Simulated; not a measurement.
# HfO2: response to strain, part 2 of 2

HfO2 is deformed so: equal xx and yy strain of +2 %. What stress and forces result, by LAPW, PAW and all-electron datasets made for the crystal?

DFT LDA; a database cell (COD). «Crystal datasets» are all-electron PAW datasets made for this crystal.

**5. All-electron PAW on datasets made for the crystal**

input.yaml reads:

```yaml
crystal:
  lattice:
    - [0.0, 2.60865, 2.5575]
    - [2.60865, 0.0, 2.5575]
    - [2.60865, 2.60865, 0.0]
  atoms:
    - { symbol: Hf, position: [0.0, 0.0, 0.0] }
    - { symbol: O, position: [0.25, 0.25, 0.25] }
    - { symbol: O, position: [0.75, 0.75, 0.75] }
kpoints:
  mp_grid: { grid: [8, 8, 8] }
scf:
  occupations: { method: fermi_dirac, width: 0.01 }
hamiltonian:
  xc: lda
  pseudopotentials: { kind: all_electron, datasets: crystal }
output:
  forces: true
  stress: true
  eigenvalues: true
  efg: { contact_densities: true }
```

The run is started by

```
$ dft run input.yaml --threads 1 --pin off --max-ram 4096MiB --backend cpu --events-out ev --progress --plain --runs-dir out
```

What it wrote:

```text
hamiltonian.pseudopotentials.datasets: crystal makes datasets for this crystal and solves the spheres of its atoms anew in each pass: cutoff 440.0 eV, the density's 1760.0 eV; for an error of 0.50 meV an atom under PBE, 1.5 meV for the cell; an energy difference from a run of another recipe may be off by several times the error for the cell, under r2SCAN by more, where some 0.1 meV an atom stays at smaller errors; O in spheres of 0.942 Å, 6 of its electrons in bands; Hf in spheres of 1.296 Å, 26 of its electrons in bands
Hf: output.efg is read without spin–orbit coupling, which moves field gradients at and beside such atoms by some per cent and up to a factor of two; PAW files take it under magnetization.noncollinear and magnetization.spin_orbit
Engine: dft
Pseudopotentials: kind: all_electron
Pseudopotential: Hf, paw, valence charge 26, recommended cutoff 440 eV (normal), Koelling and Harmon's equation, gaussian nucleus
Pseudopotential: O, paw, valence charge 6, recommended cutoff 440 eV (normal), Koelling and Harmon's equation, gaussian nucleus
Functional definition: SPW92
  exchange = slater_x
  correlation = pw_c
Crystal: 3 atoms, lattice volume = 34.808 Å³
Basis set: ecut = 440 eV, 725 PW (Γ)
Bands: 23, of which v1, the nominal top of the filled ones, is band 19 counted from 1 (18 counted from 0)
Symmetry: 16 space group operations
Space group: I4/mmm (ITA 139), of the structure as read, at distance tolerance 3.3e-5 Å
k-points: 59 of 512
Non-local potential: Hf, projectors of the file, l = 0: 2, l = 1: 2, l = 2: 1, l = 3: 2
Non-local potential: O, projectors of the file, l = 0: 1, l = 1: 2
PAW form: soft (Blöchl's): semilocal exchange-correlation on the pseudo side does not see the compensation charge
PAW one-centre angular grid: Hf, 590 points (default); XC on its mesh's 1805 points in the sphere
PAW one-centre angular grid: O, 110 points (default); XC on its mesh's 1925 points in the sphere
Initial density: superposition of atomic densities (neutral atoms: chi_scale 0, normalization atom)
Initial wavefunctions: pseudopotential atomic-orbital guess
Functional: x = slater, c = lda
iter 1 solved again at ethr=3.62e-2 eV; its pass at ethr=1.00e-1 eV (dr2=1.38e1 eV) is discarded
SCF iter   1: F=—  HF=-414087.586170 eV  |F-HF|=—  |Δ(HF+E_count)|=         —  Δρ=1.89e-1  dr2=1.35e1  ethr=3.62e-2  ⟨swp⟩=2.0  Hψ=6461  notcnv=0
preconditioner: auto → none  [insulator: Δε(μ)=6.445 eV  Ē_g=18.208 eV  σ=0.010 eV  W_gap=1.00  n_scr=14 (ndim 8)  ℏωp=37.8 eV  f_vac=0.001  D(μ)=0.00/eV (n_scr^D=0)  ε∞_Penn≈5.3]
SCF iter   2: F=—  HF=-414085.314173 eV  |F-HF|=—  |Δ(HF+E_count)|=    2.27e0  Δρ=1.63e-1  dr2=6.43e0  ethr=3.56e-2  ⟨swp⟩=4.0  Hψ=3654  notcnv=0
iter 3 solved again at ethr=6.42e-4 eV; its pass at ethr=1.69e-2 eV (dr2=2.44e-1 eV) is discarded
SCF iter   3: F=—  HF=-414083.804037 eV  |F-HF|=—  |Δ(HF+E_count)|=    1.51e0  Δρ=2.61e-2  dr2=2.45e-1  ethr=6.42e-4  ⟨swp⟩=2.1  Hψ=6169  notcnv=0
SCF iter   4: F=—  HF=-414083.753388 eV  |F-HF|=—  |Δ(HF+E_count)|=   5.06e-2  Δρ=1.17e-2  dr2=5.09e-2  ethr=6.42e-4  ⟨swp⟩=3.3  Hψ=3463  notcnv=0
SCF iter   5: F=—  HF=-414083.734539 eV  |F-HF|=—  |Δ(HF+E_count)|=   1.88e-2  Δρ=4.53e-3  dr2=1.01e-2  ethr=1.34e-4  ⟨swp⟩=3.2  Hψ=3602  notcnv=0
SCF iter   6: F=—  HF=-414083.734294 eV  |F-HF|=—  |Δ(HF+E_count)|=   2.46e-4  Δρ=3.08e-3  dr2=4.79e-3  ethr=2.66e-5  ⟨swp⟩=4.0  Hψ=3678  notcnv=0  defer=1
SCF iter   7: F=—  HF=-414083.733022 eV  |F-HF|=—  |Δ(HF+E_count)|=   1.27e-3  Δρ=8.76e-4  dr2=3.99e-4  ethr=1.26e-5  ⟨swp⟩=3.7  Hψ=3896  notcnv=0  defer=1
SCF iter   8: F=—  HF=-414083.732903 eV  |F-HF|=—  |Δ(HF+E_count)|=   1.19e-4  Δρ=5.77e-5  dr2=1.30e-6  ethr=1.05e-6  ⟨swp⟩=3.1  Hψ=2990  notcnv=0
SCF iter   9: F=—  HF=-414083.732906 eV  |F-HF|=—  |Δ(HF+E_count)|=   3.55e-6  Δρ=3.18e-5  dr2=4.34e-7  ethr=3.42e-9  ⟨swp⟩=4.1  Hψ=3347  notcnv=0
SCF iter  10: F=-414083.732906 eV  HF=-414083.732906 eV  |F-HF|=6.79e-8  |Δ(HF+E_count)|=   1.08e-7  Δρ=1.10e-5  dr2=5.90e-8  ethr=1.14e-9  ⟨swp⟩=3.0  Hψ=2573  notcnv=0
SCF 1 converged in 10 iterations: F = -414083.732906 eV  dr2 = 5.90e-8
  Residual-converged pass: ⟨swp⟩=4.0  Hψ=3255  notcnv=0  max |occ|·‖R‖ = 6.4e-6 eV (tolerance 6.5e-6 eV)  dr2=5.64e-8  dr2_onsite=5.57e-8  max |Δocc| = 0.0e0
SCF converged after 10 iterations
Free energy (F): -414083.732906 eV
Harris-Foulkes:  -414083.732906 eV  (|F-HF|=6.79e-8)
Internal energy: -414083.732906 eV  (E = F + TS)
E sigma→0 (E₀):  -414083.732906 eV
Past the cutoff: the bands carry plane waves up to 1.75 times it, of which those up to 1.5 times it add -0.000222 eV an atom, each by itself; the spheres take 0.000146 eV an atom off the energy for waves past 1.75 times it
By the cutoff:   a pressure is off by up to 0.006 GPa (1.2 times the spheres' own share and the shells' term, over an atom's volume, and 0.004 GPa: a bound that held against runs at twice the plane waves)
Past the cutoffs: a stress includes 0.0010 GPa for waves and charges beyond them, in addition to the slope of what the spheres take
In the spheres:  the bands' charges fall short by 9.5e-7 e at most (sound up to 1e-3)
Fermi energy:    16.346923 eV
--- Per-component energies (eV) ---
  The terms above E_closure are by the made datasets' own strengths, without shells solved beside the bands.
--- Forces (eV/Å), atoms counted from 1 ---
  atom   1  Hf    -0.00000000     0.00000000     0.00000000
  atom   2  O      0.00000000     0.00000000     0.00000000
  atom   3  O     -0.00000000    -0.00000000     0.00000000
  max |Σ_I F_I| component: 1.73e-18 eV/Å
--- Stress (GPa, compression-positive) ---
      -26.862261       0.000000       0.000000
        0.000000     -26.862261       0.000000
        0.000000       0.000000     -18.486417
  P = ⅓ Tr σ = -24.0703 GPa (-240.703 kbar)
--- PAW observables at the nuclei: V_zz in 10²¹ V/m², potentials from the cell's mean, atoms counted from 1 ---
  atom   1  Hf V_zz =    +2.219431   η = 0.0000   by run symmetry: allowed
            electrostatic potential = -14173.120886 V   contact ρ = 7496497.463541 e/Å³
  atom   2  O  V_zz =    -0.683300   η = 0.0000   by run symmetry: allowed
            electrostatic potential = -627.898325 V   contact ρ = 2124.939629 e/Å³
  atom   3  O  V_zz =    -0.683300   η = 0.0000   by run symmetry: allowed
            electrostatic potential = -627.898325 V   contact ρ = 2124.939629 e/Å³
--- Band table (eV; the first three rows and the last of 59) ---
  k-point 0: bands = ["-46.6815", "-15.2104", "-15.1966", "-15.1966", "-3.5326", "-0.8577", "3.3149", "3.3170", "3.3170", "3.3704", "3.3704", "3.3706", "3.5643", "9.5257", "9.5485", "9.5485", "13.9145", "13.9145", "14.1662", "18.0283"]
  k-point 1: bands = ["-46.6801", "-15.2528", "-15.2099", "-15.2028", "-3.3515", "-0.9853", "3.3174", "3.3194", "3.3203", "3.3661", "3.3663", "3.3706", "3.5252", "9.6788", "9.6869", "9.9284", "13.4929", "13.6483", "13.8450", "18.3056"]
  k-point 2: bands = ["-46.6767", "-15.3705", "-15.2233", "-15.2176", "-2.9124", "-1.2603", "3.3228", "3.3242", "3.3302", "3.3571", "3.3580", "3.3709", "3.4539", "10.0232", "10.0422", "10.8256", "12.6150", "13.1673", "13.3001", "18.7392"]
  k-point 58: bands = ["-46.6680", "-15.5535", "-15.2977", "-15.2977", "-1.9446", "-1.6007", "3.3340", "3.3340", "3.3465", "3.3493", "3.3523", "3.3523", "3.3842", "8.3939", "11.2234", "11.2234", "13.0449", "13.0449", "14.7231", "17.9841"]
```

Run time: 13 s. Hardware: 1 thread of Arm Neoverse V2, shared host; peak memory 0.61 GiB.

In short: pressure -24.07 GPa; gap on the k mesh 3.26 eV; Vzz Hf1 2.22 (η = 0.00), O2 -0.68 (η = 0.00) (10²¹ V/m²).

**6. Side by side**

Stress (GPa, compression positive):

```
          method      xx      yy      zz    yz    xz    xy
            LAPW  -26.86  -26.86  -18.49  0.00  0.00  0.00
             PAW  -26.92  -26.92  -18.54  0.00  0.00  0.00
crystal datasets  -26.86  -26.86  -18.49  0.00  0.00  0.00
```

| method | pressure (GPa) | gap on the k mesh (eV) | Vzz Hf1 (10²¹ V/m²) | Vzz O2 (10²¹ V/m²) | SCF cycles, by the record's count |
| --- | --- | --- | --- | --- | --- |
| LAPW | -24.07 | 3.26 | – | – | 9 |
| PAW | -24.13 | 3.26 | 2.23 | -0.69 | 7 |
| crystal datasets | -24.07 | 3.26 | 2.22 | -0.68 | 10 |

**7. Summary of results**

This closing draws on all 2 parts.

| quantity | value |
| --- | --- |
| pressure | LAPW -24.07, PAW -24.13, crystal datasets -24.07 GPa |
| largest shear or deviatoric stress (LAPW) | 5.58 GPa |

**Reading.** The largest part of the stress beyond the pressure is 5.58 GPa in size, in the zz component; the atoms are carried along and not relaxed. No run of the undeformed cell stands beside it, so pressure and stress hold what the given cell had before the change, as far as its symmetry allows. PAW: stress within 0.07 GPa of LAPW. Crystal datasets: stress within 0.01 GPa of LAPW. Spin-orbit coupling is left out, though the cell holds Hf; in elements this heavy it can shift bands and gaps by tenths of an eV.

The gaps are Kohn-Sham values of a semilocal functional, not quasiparticle or optical gaps. Such gaps usually fall short of the measured ones.
